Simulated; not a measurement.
# LaGd3Br4O4 (Amm2): melt, quench and glass

Aim: pack the atoms of LaGd3Br4O4 (Amm2) at random at 1.08 times the crystal's volume, melt them at 3794 K, quench, and relax to a glass.

All numbers below are computed with an electronic-structure code (DFT PBE, scalar-relativistic, plane waves, PAW).

1 further run of the same task is left out (set aside as unsound or not needed). Runs told in other sessions of the task aren't counted.

## Step 1: The starting structure

The cell holds 12 atoms (Br4Gd3LaO4): a = 6.764 Å, b = 6.764 Å, c = 6.764 Å, α = 90.00°, β = 90.00°, γ = 90.00°.

Structure file:

```
CELL_PARAMETERS angstrom
6.76351 0.00000 0.00000
0.00000 6.76351 0.00000
0.00000 0.00000 6.76351
ATOMIC_POSITIONS crystal
Br 0.45290 0.12750 0.02095
Br 0.54352 0.32405 0.44379
Br 0.79401 0.28081 0.81292
Br 0.92662 0.60073 0.16948
Gd 0.97820 0.73294 0.70385
Gd 0.39695 0.95500 0.63834
Gd 0.05639 0.30854 0.39882
La 0.55931 0.68418 0.00084
O 0.94824 0.97926 0.33008
O 0.23414 0.61220 0.66661
O 0.56835 0.80302 0.48307
O 0.17036 0.14107 0.65848
```

The host was relaxed before at PBE: a = 3.944 Å, b = 7.891 Å, c = 18.408 Å, α = 90.00°, β = 90.00°, γ = 90.00° (conventional cell), 23.873 Å³/atom.

## Step 2: Relaxing the overlaps of the random packing

input.yaml reads:

```yaml
crystal:
  lattice:
    - [6.7635090321, 0.0, 0.0]
    - [0.0, 6.7635090321, 0.0]
    - [0.0, 0.0, 6.7635090321]
  atoms:
    - { symbol: Br, position: [0.4529048604, 0.1275040092, 0.0209478188] }
    - { symbol: Br, position: [0.5435164925, 0.3240477618, 0.4437924655] }
    - { symbol: Br, position: [0.7940124651, 0.2808074658, 0.8129176197] }
    - { symbol: Br, position: [0.9266154816, 0.600733506, 0.1694813028] }
    - { symbol: Gd, position: [0.9781966407, 0.7329394859, 0.7038480341], spin: 7.467 }
    - { symbol: Gd, position: [0.3969488422, 0.9549955184, 0.6383398607], spin: 7.467 }
    - { symbol: Gd, position: [0.0563858358, 0.3085438927, 0.3988150017], spin: 7.467 }
    - { symbol: La, position: [0.5593144287, 0.6841796746, 0.0008374291] }
    - { symbol: O, position: [0.9482429898, 0.9792562159, 0.3300829882] }
    - { symbol: O, position: [0.2341382358, 0.6122041482, 0.6666053892] }
    - { symbol: O, position: [0.5683507984, 0.8030197777, 0.4830682097] }
    - { symbol: O, position: [0.1703649688, 0.1410673207, 0.658475724] }
basis:
  ecutwfc: 420
kpoints:
  mp_grid: { grid: [1, 1, 1] }
hamiltonian:
  xc: pbe
scf:
  occupations: { method: gaussian, width: 0.1 }
  lower_state_search: "off"
  convergence: { dr2_threshold: 0.0001 }
output:
  forces: true
  stress: false
  eigenvalues: true
  populations: true
  hubbard: { sites: [{ species: Gd, l: f }] }
magnetization:
  spin_polarized: true
relax:
  adjacent_minimum: "off"
  f_tol: 0.3
  max_steps: 10
```

Command:

```
dft run input.yaml --threads 8 --pin off --max-ram 14336MiB --backend cpu --events-out ev --progress --plain --runs-dir out
```

Output:

```text
Warning: scf.convergence.dr2_threshold = 1e-4 eV is looser than this run's default, which is 1e-7 eV or tighter. The error in the forces grows as the threshold's square root, so leave the key out unless less accurate forces are enough
Warning: RAYON_NUM_THREADS=8 ignored (pool sized by the plan → 8); use --threads N
Gd: projections on atomic orbitals take those of the free atom [Kr 4d10] 4f7 5s2 5p6 5d1 6s2, of charge +0.00 (hamiltonian.pseudopotentials.projection_atoms); the dataset's partial waves leave at most 2.5e-4 of an orbital's norm unspanned inside its sphere
La: projections on atomic orbitals take those of the free atom [Kr 4d10] 4f0 5s2 5p6 5d1 6s2, of charge +0.00 (hamiltonian.pseudopotentials.projection_atoms); the dataset's partial waves leave at most 1.9e-5 of an orbital's norm unspanned inside its sphere
Engine: dft, aarch64-unknown-linux-gnu
Pseudopotentials: kind: paw
Pseudopotential: Br, paw, valence charge 7, recommended cutoff 420 eV (normal), Br.paw
Pseudopotential: Gd, paw, valence charge 18, recommended cutoff 420 eV (normal), Gd.paw
Pseudopotential: La, paw, valence charge 11, recommended cutoff 420 eV (normal), La.paw
Pseudopotential: O, paw, valence charge 6, recommended cutoff 420 eV (normal), O.paw
Functional definition: PBE
  parameter kappa = 0.804
  parameter beta = 0.06672455060314922
  exchange = pbe_x(kappa = kappa, mu = beta*pi^2/3)
  correlation = pbe_c(beta = beta)
Crystal: 12 atoms, lattice volume = 309.397 Å³
Basis set: ecut = 420 eV, 6031 PW (Γ), exchange–correlation on 96×96×96 points (8 copies of the dense FFT grid, shifted against one another)
Bands: 84, of which v1, the nominal top of the filled ones, is band 59 counted from 1 (58 counted from 0)
Symmetry: 1 space group operations
Space group: P1 (ITA 1), of the structure as read, at distance tolerance 6.8e-5 Å
Magnetic group: BNS 1.1 (UNI 1), of the structure as read, at distance tolerance 6.8e-5 Å
k-points: 1
Non-local potential: Br, projectors of the file, l = 0: 2, l = 1: 2, l = 2: 2
Non-local potential: Gd, projectors of the file, l = 0: 3, l = 1: 2, l = 2: 2, l = 3: 3
Non-local potential: La, projectors of the file, l = 0: 3, l = 1: 2, l = 2: 2, l = 3: 3
Non-local potential: O, projectors of the file, l = 0: 2, l = 1: 2, l = 2: 1
PAW form: soft (Blöchl's): semilocal exchange-correlation on the pseudo side does not see the compensation charge
PAW one-centre angular grid: Br, 110 points (default); XC on 64 Gauss nodes
PAW one-centre angular grid: Gd, 590 points (default); XC on 64 Gauss nodes
PAW one-centre angular grid: La, 590 points (default); XC on 64 Gauss nodes
PAW one-centre angular grid: O, 110 points (default); XC on 64 Gauss nodes
Initial density: superposition of atomic densities (chi_scale 0.1, normalization cell, long waves kept (reshape's long-wave potential 0.05 eV rms))
Starting moments: Σ|m| = 22.401 μB on 3 of 12 sites
Initial wavefunctions: pseudopotential atomic-orbital guess
Functional: x = pbe(κ = 0.804, μ = 0.2195149727645171), c = pbe(β = 0.06672455060314922)
SCF iter   1: F=—  HF=-47719.129863 eV  |F-HF|=—  |Δ(HF+E_count)|=         —  Δρ=4.78e-1 (↑1.72e-1 ↓4.78e-1)  dr2=1.78e3  dr2_m=8.70e1  M=2.523 μB ∫|m|=3.290 μB  β_m=0.02  ethr=3.10e-3  ⟨swp⟩=7.0  Hψ=658  notcnv=0
Mixer restart at iter 1: flushing history
preconditioner: auto → Resta (q_TF=auto, 2.320 Å⁻¹)  ε∞=7.2  [insulator: Δε(μ)=0.111 eV  Ē_g=8.362 eV  σ=0.100 eV  W_gap=0.57  n_scr=80 (ndim 8)  ℏωp=20.9 eV  f_vac=0.017  D(μ)=9.78/eV (n_scr^D=80)  ε∞_Penn≈7.2]
spin=Collinear: Resta preconditioning applied to the charge; magnetization (m = ρ↑ − ρ↓) channel mixes plain (no charge-response kernel on spin).
SCF iter   2: F=—  HF=-47675.206050 eV  |F-HF|=—  |Δ(HF+E_count)|=    4.39e1  Δρ=3.20e-1 (↑1.60e-1 ↓3.20e-1)  dr2=9.96e2  dr2_m=4.48e1  M=9.109 μB ∫|m|=10.392 μB  β_m=0.03  ethr=3.10e-3  ⟨swp⟩=3.5  Hψ=357  notcnv=0  defer=23
Mixer restart at iter 2: flushing history
[... 33 lines left out ...]
SCF iter  26: F=—  HF=-47655.453800 eV  |F-HF|=—  |Δ(HF+E_count)|=   3.71e-6  Δρ=1.38e-4 (↑1.38e-4 ↓9.61e-5)  dr2=2.24e-4  dr2_m=9.21e-6  M=20.998 μB ∫|m|=22.060 μB  β_m=0.61  ethr=4.23e-7  ⟨swp⟩=2.0  Hψ=237  notcnv=0  defer=15
SCF iter  27: F=—  HF=-47655.453812 eV  |F-HF|=—  |Δ(HF+E_count)|=   1.20e-5  Δρ=1.04e-4 (↑1.04e-4 ↓6.31e-5)  dr2=1.29e-4  dr2_m=6.97e-6  M=20.998 μB ∫|m|=22.060 μB  β_m=0.60  ethr=1.92e-7  ⟨swp⟩=2.0  Hψ=215  notcnv=0  defer=15
SCF iter  28: F=—  HF=-47655.453827 eV  |F-HF|=—  |Δ(HF+E_count)|=   1.55e-5  Δρ=1.31e-4 (↑1.31e-4 ↓3.92e-5)  dr2=1.18e-4  dr2_m=1.12e-5  M=20.998 μB ∫|m|=22.055 μB  β_m=0.53  ethr=1.10e-7  ⟨swp⟩=2.0  Hψ=208  notcnv=0  defer=15
SCF iter  29: F=-47655.453818 eV  HF=-47655.453825 eV  |F-HF|=7.92e-6  |Δ(HF+E_count)|=   1.70e-6  Δρ=2.79e-5 (↑2.79e-5 ↓2.48e-5)  dr2=1.39e-5  dr2_m=5.86e-7  M=20.998 μB ∫|m|=22.056 μB  ethr=8.55e-8  ⟨swp⟩=12.0  Hψ=885  notcnv=0
SCF 1 converged in 29 iterations: F = -47655.453818 eV  dr2 = 1.39e-5
relax step   1: F+E_penalty+E_count = -47655.45381751 eV  Δ(F+E_penalty+E_count) = +0.000e0 eV  max|allowed force component| = 5.383e0 eV/Å  Δτ_max = 0.0000 Å  (29 SCF iters, accepted)
[... 17 lines left out ...]
relax step   2: F+E_penalty+E_count = -47658.19244777 eV  Δ(F+E_penalty+E_count) = -2.739e0 eV  max|allowed force component| = 3.515e0 eV/Å  Δτ_max = 0.1949 Å  (10 SCF iters, accepted)
[... 39 lines left out ...]
relax step   5: F+E_penalty+E_count = -47663.78353453 eV  Δ(F+E_penalty+E_count) = -1.252e0 eV  max|allowed force component| = 1.612e0 eV/Å  Δτ_max = 0.1927 Å  (8 SCF iters, accepted)
[... 58 lines left out ...]
relax step  10: F+E_penalty+E_count = -47666.98343756 eV  Δ(F+E_penalty+E_count) = -3.824e-1 eV  max|allowed force component| = 6.421e-1 eV/Å  Δτ_max = 0.1960 Å  (7 SCF iters, accepted)
Step failed. What follows is not a result of the run: it is the report of the last solve that finished, which converged after 7 SCF iterations.
Magnetization: 21.0000 μB (69.0000 up, 48.0000 down)
Absolute magnetization: 21.0947 μB (∫|ρ↑−ρ↓|, with the PAW one-centre terms)
Spin contamination: 0.0276 ħ² per cell (⟨S²⟩ above its minimum at these occupations)
Per-site moments (μB) at R_I (Å): [(-0.008547617870446606, 1.1105899227063887), (-0.004801305679263261, 1.1758874084329864), (-0.00450368782852916, 1.1887057405292545), (-0.001259966287244759, 1.1752102202749592), (6.679464625325517, 0.8735558885071286), (6.641613975805702, 0.8486525652430545), (6.611833286960555, 0.8330585764141739), (0.003661296175527651, 0.8517855576681187), (0.0072817194698289, 0.8330585764141739), (0.01080077902990156, 0.8486525652430545), (0.005610865166517817, 0.8517855576681187), (0.016737988235046873, 0.8703860654456457)]
Free energy (F): -47666.983438 eV
Harris-Foulkes:  -47666.983458 eV  (|F-HF|=2.04e-5)
Internal energy: -47666.983438 eV  (E = F + TS)
E sigma→0 (E₀):  -47666.983438 eV
Fermi energy:    6.913071 eV
--- Per-component energies (eV) ---
  E_band       = -464.918333
  E_kinetic    = 2653.807892
  E_local      = -13610.293726  (includes V_loc(G=0)·N_el)
  E_nonlocal   = 1440.497550
  E_hartree    = 5662.868833
  E_xc         = -2201.362649
  E_vxc        = -1708.676468  (∫ρ·V_xc dr)
  E_paw        = -34385.224749  (= ΣΔE_a)
  E_vpaw       = -566.236154  (= ΣTr[D̂ρ^β])
  E_aug_tail   = 0.009683  (compensation charges beyond the density's cutoff)
  E_ewald      = -7227.286270
  E_smearing   = -0.000000  (= −TS)
  E_closure    = -0.000000  (closes the sum)
  Σ components = -47666.983438   (vs F -47666.983438, Δ=0.00e0)
--- Forces (eV/Å), atoms counted from 1 ---
  atom   1  Br     0.35815012    -0.04391914     0.13957813
  atom   2  Br     0.06901449    -0.16803203    -0.08363251
  atom   3  Br    -0.33834589     0.37542940     0.18054853
  atom   4  Br     0.06904103    -0.06448739    -0.12150621
  atom   5  Gd     0.24371479     0.44830539    -0.24672643
  atom   6  Gd    -0.64198991    -0.29644775    -0.22555904
  atom   7  Gd     0.14657177    -0.34648475     0.34333086
  atom   8  La     0.23910969     0.03537883     0.35930073
  atom   9  O     -0.19773674     0.36578815     0.07097570
  atom  10  O      0.10806773    -0.21298754    -0.25909992
  atom  11  O     -0.05892684    -0.10556838    -0.28051719
  atom  12  O      0.00451249     0.01191869     0.12029460
  max |Σ_I F_I| component: 3.01e-3 eV/Å
--- Band table (eV) ---
[... 2 lines left out ...]
End of that report.
Error: geometry relaxation did not converge after 10 steps: max|allowed force component| = 6.42e-1 eV/Å (threshold 3.0e-1). Raise `relax.max_steps` over both its present limit and 10, loosen `relax.f_tol`, or start from a geometry closer to equilibrium. Where this run's directory can be resumed (`checkpoint.write`), a resume goes on for up to `relax.max_steps` more
```

It took 13 s on 8 threads of Arm Neoverse V2, shared host; peak memory 0.59 GiB.

Step by step:

| step | energy from step 1 (eV/cell) | largest force component (eV/Å) |
| --- | --- | --- |
| 1 | 0.0000 | 5.3826 |
| 2 | -2.7386 | 3.5151 |
| 3 | -5.1993 | 2.3398 |
| 4 | -7.0775 | 1.9414 |
| 5 | -8.3297 | 1.6117 |
| 6 | -9.3181 | 1.6869 |
| 7 | -10.1336 | 0.7831 |
| 8 | -10.6349 | 0.9743 |
| 9 | -11.1472 | 0.6091 |
| 10 | -11.5296 | 0.6421 |

Step 1 is the start. It did not converge within 10 steps.

Largest move: La8, 1.12 Å.

## Step 3: The hot run at 3794 K

input.yaml reads:

```yaml
crystal:
  lattice:
    - [6.7635090321, 0.0, 0.0]
    - [0.0, 6.7635090321, 0.0]
    - [0.0, 0.0, 6.7635090321]
  atoms:
    - { symbol: Br, position: [0.4772629096, 0.0235224052, 0.0143548267] }
    - { symbol: Br, position: [0.4467759244, 0.3066325468, 0.3952655326] }
    - { symbol: Br, position: [0.7712728667, 0.4223248592, 0.7726416828] }
    - { symbol: Br, position: [1.0220926692, 0.5887290135, 0.1885645445] }
    - { symbol: Gd, position: [0.9475383221, 0.8101710183, 0.5846926472], spin: 7.467 }
    - { symbol: Gd, position: [0.4108472373, 0.9290560521, 0.6334040481], spin: 7.467 }
    - { symbol: Gd, position: [0.033178044, 0.2757247741, 0.4702387451], spin: 7.467 }
    - { symbol: La, position: [0.5922002885, 0.6456586336, 0.1586680812] }
    - { symbol: O, position: [0.9507829397, 1.0177836634, 0.3444009595] }
    - { symbol: O, position: [0.2289803995, 0.6853714511, 0.641721624] }
    - { symbol: O, position: [0.6241467232, 0.7721416465, 0.4346984658] }
    - { symbol: O, position: [0.1239134887, 0.0721827971, 0.6885606241] }
basis:
  ecutwfc: 420
kpoints:
  mp_grid: { grid: [1, 1, 1] }
hamiltonian:
  xc: pbe
scf:
  occupations: { method: gaussian, width: 0.1 }
  lower_state_search: "off"
  convergence: { dr2_threshold: 1.0e-06 }
output:
  forces: true
  stress: true
  eigenvalues: true
  populations: true
magnetization:
  spin_polarized: true
md:
  timestep: 2.0
  n_steps: 240
  ensemble: nvt_langevin
  friction: 0.04
  temperature: 3794
  initial_velocities: maxwell_boltzmann
  seed: 261038
```

Command:

```
dft run input.yaml --threads 8 --pin off --max-ram 14336MiB --backend cpu --events-out ev --progress --plain --runs-dir out
```

Output, cut to the lines that bear on the results:

```text
Warning: md: disabling space-group detection — thermal motion breaks the input geometry's symmetry, so no spatial operation reduces the k-mesh or symmetrises the density; time reversal is kept, so that k and −k are solved as one point where they differ and the mesh holds both, and exact [...]
Warning: scf.convergence.dr2_threshold = 1e-6 eV is looser than this run's default, which is 1e-7 eV or tighter. The error in the forces grows as the threshold's square root, so leave the key out unless less accurate forces are enough
Warning: output.stress: scf.convergence.dr2_threshold = 1e-6 eV is looser than the 1.2e-9 eV advised for a printed stress (1e-10 eV for each atom of the cell: 12). What an SCF threshold leaves in a stress goes as its square root, and in the free energy as the threshold itself, and one [...]
Warning: RAYON_NUM_THREADS=8 ignored (pool sized by the plan → 8); use --threads N
[...]
spin=Collinear: Kerker preconditioning applied to the charge; magnetization (m = ρ↑ − ρ↓) channel mixes plain (no charge-response kernel on spin).
[...]
spin-set hold released at iteration 7 (site moments contracting): the magnetisation degrees of freedom join the quasi-Newton model from the next iteration; the mixer history was flushed
[...]
md step     0: t =     0.00 fs  T =  3477.8 K  F+E_penalty+E_count = -47666.98347718 eV  E_kin = 5.394537 eV  P_inst = 6.9473 GPa  (23 SCF iters)
[...]
md step     1: t =     2.00 fs  T =  4137.6 K  F+E_penalty+E_count = -47666.87688559 eV  E_kin = 6.417883 eV  P_inst = 7.5625 GPa  (9 SCF iters)
[...]
spin=Collinear: Resta preconditioning applied to the charge; magnetization (m = ρ↑ − ρ↓) channel mixes plain (no charge-response kernel on spin).
[...]
SCF iter   7: F=—  HF=-47666.660865 eV  |F-HF|=—  |Δ(HF+E_count)|=   1.29e-6  Δρ=1.99e-5 (↑1.92e-5 ↓1.99e-5)  dr2=7.36e-6  dr2_m=6.89e-8  M=21.000 μB ∫|m|=21.089 μB  β_m=0.72  ethr=1.79e-8  ⟨swp⟩=2.0  Hψ=262  notcnv=0
```

## Step 4: More of the same log: melt, thermostat set to 3794 K

Output, continued, cut to the lines that bear on the results:

```text
SCF iter   8: F=—  HF=-47666.660866 eV  |F-HF|=—  |Δ(HF+E_count)|=   9.97e-7  Δρ=1.71e-5 (↑1.51e-5 ↓1.71e-5)  dr2=3.66e-6  dr2_m=4.37e-8  M=21.000 μB ∫|m|=21.089 μB  β_m=0.67  ethr=6.29e-9  ⟨swp⟩=2.0  Hψ=277  notcnv=0
SCF iter   9: F=-47666.660866 eV  HF=-47666.660866 eV  |F-HF|=5.29e-8  |Δ(HF+E_count)|=   4.46e-8  Δρ=4.90e-6 (↑4.90e-6 ↓4.29e-6)  dr2=4.92e-7  dr2_m=1.85e-9  M=21.000 μB ∫|m|=21.089 μB  ethr=8.55e-10  ⟨swp⟩=6.0  Hψ=764  notcnv=0
[...]
md step   104: t =   208.00 fs  T =  3569.0 K  F+E_penalty+E_count = -47662.70146096 eV  E_kin = 5.536007 eV  P_inst = 6.1731 GPa  (9 SCF iters)
[...]
md step   138: t =   276.00 fs  T =  4655.3 K  F+E_penalty+E_count = -47662.10755646 eV  E_kin = 7.220904 eV  P_inst = 12.8782 GPa  (9 SCF iters)
md step   139: t =   278.00 fs  T =  4176.9 K  F+E_penalty+E_count = -47662.22218924 eV  E_kin = 6.478896 eV  P_inst = 11.9518 GPa  (9 SCF iters)
```

## Step 5: The log goes on: melt, thermostat set to 3794 K

The log, continued, cut to the lines that bear on the results:

```text
md step   140: t =   280.00 fs  T =  4057.1 K  F+E_penalty+E_count = -47662.37636107 eV  E_kin = 6.293084 eV  P_inst = 11.0855 GPa  (9 SCF iters)
[...]
md step   165: t =   330.00 fs  T =  2727.3 K  F+E_penalty+E_count = -47663.44768258 eV  E_kin = 4.230354 eV  P_inst = 5.0304 GPa  (9 SCF iters)
[...]
md step   190: t =   380.00 fs  T =  4461.8 K  F+E_penalty+E_count = -47663.06693372 eV  E_kin = 6.920760 eV  P_inst = 5.2946 GPa  (9 SCF iters)
[...]
  atom   5  Gd    -4.93296390     2.89704746     0.42745970
  atom   6  Gd    -0.44187719    -2.85657817    -4.38871900
  atom   7  Gd    -4.37066333     0.50253168     0.24869786
  atom   8  La     0.94275486     0.54254745     4.21809217
[...]
--- Stress (GPa, compression-positive) ---
       12.033241      -3.661795       0.888628
       -3.661794       7.786118      -1.865617
        0.888628      -1.865618       8.800238
  P = ⅓ Tr σ = 9.5399 GPa (95.399 kbar)
--- Band table (eV) ---
```

## Step 6: The output, continued: melt, thermostat set to 3794 K

The log, continued, cut to the lines that bear on the results:

```text
[...]
--- MD trajectory: 240 steps, t = 0.0 → 480.0 fs ---
  final state: T = 4106.3 K   F+E_penalty+E_count = -47662.31147376 eV   E_kin = 6.369421 eV
--- Löwdin populations: 12 sites ---
  site symbol       q [e]    m [muB]
     0     Br      6.9121     0.0062
     1     Br      6.8961     0.0036
     2     Br      6.9323    -0.0087
     3     Br      7.3522     0.0052
     4     Gd     17.3968     6.8869
     5     Gd     17.3259     6.9657
     6     Gd     17.2290     6.9682
     7     La     10.3634     0.0231
     8      O      6.6761     0.0341
     9      O      6.5219     0.0634
    10      O      6.5137     0.0088
    11      O      6.5268     0.0303
  spilling = 0.003022 (of n_electrons = 117.000000)
```

It took 4.5 min on 8 threads of Arm Neoverse V2, shared host; peak memory 0.63 GiB.

## Step 7: What the atoms did

One step in 18; energies are changes from step 0; msd is the mean square displacement from the start, the centre of mass held:

| time (fs) | T (K) | potential energy change (meV/atom) | pressure (GPa) | msd La (Å²) | msd Br (Å²) | msd O (Å²) | msd Gd (Å²) |
| --- | --- | --- | --- | --- | --- | --- | --- |
| 0.0 | 3478 | 0.0 | 6.9 | 0.000 | 0.000 | 0.000 | 0.000 |
| 36.0 | 3572 | 154.9 | 4.8 | 0.019 | 0.046 | 0.411 | 0.041 |
| 72.0 | 3165 | 265.0 | 7.5 | 0.038 | 0.053 | 0.968 | 0.111 |
| 108.0 | 3985 | 333.5 | 12.0 | 0.057 | 0.137 | 0.721 | 0.108 |
| 144.0 | 5161 | 435.6 | 12.1 | 0.176 | 0.308 | 0.584 | 0.109 |
| 180.0 | 3052 | 239.7 | 4.3 | 0.518 | 0.234 | 0.376 | 0.296 |
| 216.0 | 3178 | 389.9 | 9.8 | 0.879 | 0.182 | 0.847 | 0.425 |
| 252.0 | 3547 | 362.5 | 9.7 | 0.986 | 0.225 | 0.507 | 0.330 |
| 288.0 | 5232 | 245.5 | 7.3 | 0.746 | 0.448 | 0.539 | 0.224 |
| 324.0 | 2814 | 244.3 | 7.0 | 0.989 | 0.587 | 0.462 | 0.360 |
| 360.0 | 2499 | 379.0 | 4.0 | 1.056 | 0.461 | 0.552 | 0.385 |
| 396.0 | 4948 | 388.0 | 9.6 | 0.998 | 0.609 | 0.458 | 0.509 |
| 432.0 | 3304 | 301.9 | 9.3 | 1.134 | 0.638 | 0.475 | 0.567 |
| 468.0 | 3226 | 420.9 | 7.8 | 0.832 | 0.884 | 0.662 | 0.612 |
| 480.0 | 4106 | 389.3 | 11.7 | 0.837 | 0.958 | 0.570 | 0.637 |

time (fs), T (K) and a bar:
```
      0.0       3478 #########
     20.0       3819 ###########
     42.0       3943 ############
     62.0       2036 
     84.0       3865 ############
    104.0       4464 ################
    126.0       3192 #######
    146.0       5907 #########################
    166.0       4553 ################
    188.0       4916 ###################
    208.0       3569 ##########
    230.0       3906 ############
    250.0       3497 #########
    272.0       4492 ################
    292.0       6691 ##############################
    314.0       2866 #####
    334.0       2168 #
    354.0       4499 ################
    376.0       3991 #############
    396.0       4948 ###################
    418.0       2805 #####
    438.0       4112 #############
    460.0       3315 ########
    480.0       4106 #############
```

Pair distribution over the second half of the run:

| r (Å) | g Br–Br | g Br–O | g O–O |
| --- | --- | --- | --- |
| 0.68 | 0.00 | 0.00 | 0.00 |
| 0.84 | 0.00 | 0.00 | 0.00 |
| 1.00 | 0.00 | 0.00 | 0.00 |
| 1.16 | 0.00 | 0.00 | 0.00 |
| 1.32 | 0.00 | 0.00 | 0.00 |
| 1.48 | 0.00 | 0.00 | 0.00 |
| 1.64 | 0.00 | 0.00 | 0.00 |
| 1.80 | 0.00 | 0.00 | 0.00 |
| 1.96 | 0.00 | 0.00 | 0.00 |
| 2.12 | 0.00 | 0.00 | 0.00 |
| 2.28 | 0.00 | 0.03 | 0.00 |
| 2.44 | 0.00 | 0.13 | 0.21 |
| 2.60 | 0.00 | 0.39 | 0.63 |
| 2.76 | 0.16 | 0.83 | 1.63 |
| 2.92 | 0.56 | 0.44 | 2.69 |
| 3.08 | 1.14 | 1.12 | 2.83 |
| 3.24 | 1.77 | 1.36 | 2.20 |

First peaks of g(r) that rise above 1 (not always the tallest), and, where a minimum follows, the mean number of second-named atoms round a first-named one up to the next minimum:

| pair | peak (Å) | height | minimum (Å) | neighbours |
| --- | --- | --- | --- | --- |
| O–O | 3.00 | 3.1 | - | - |

(Continued in part 2 of 4.)
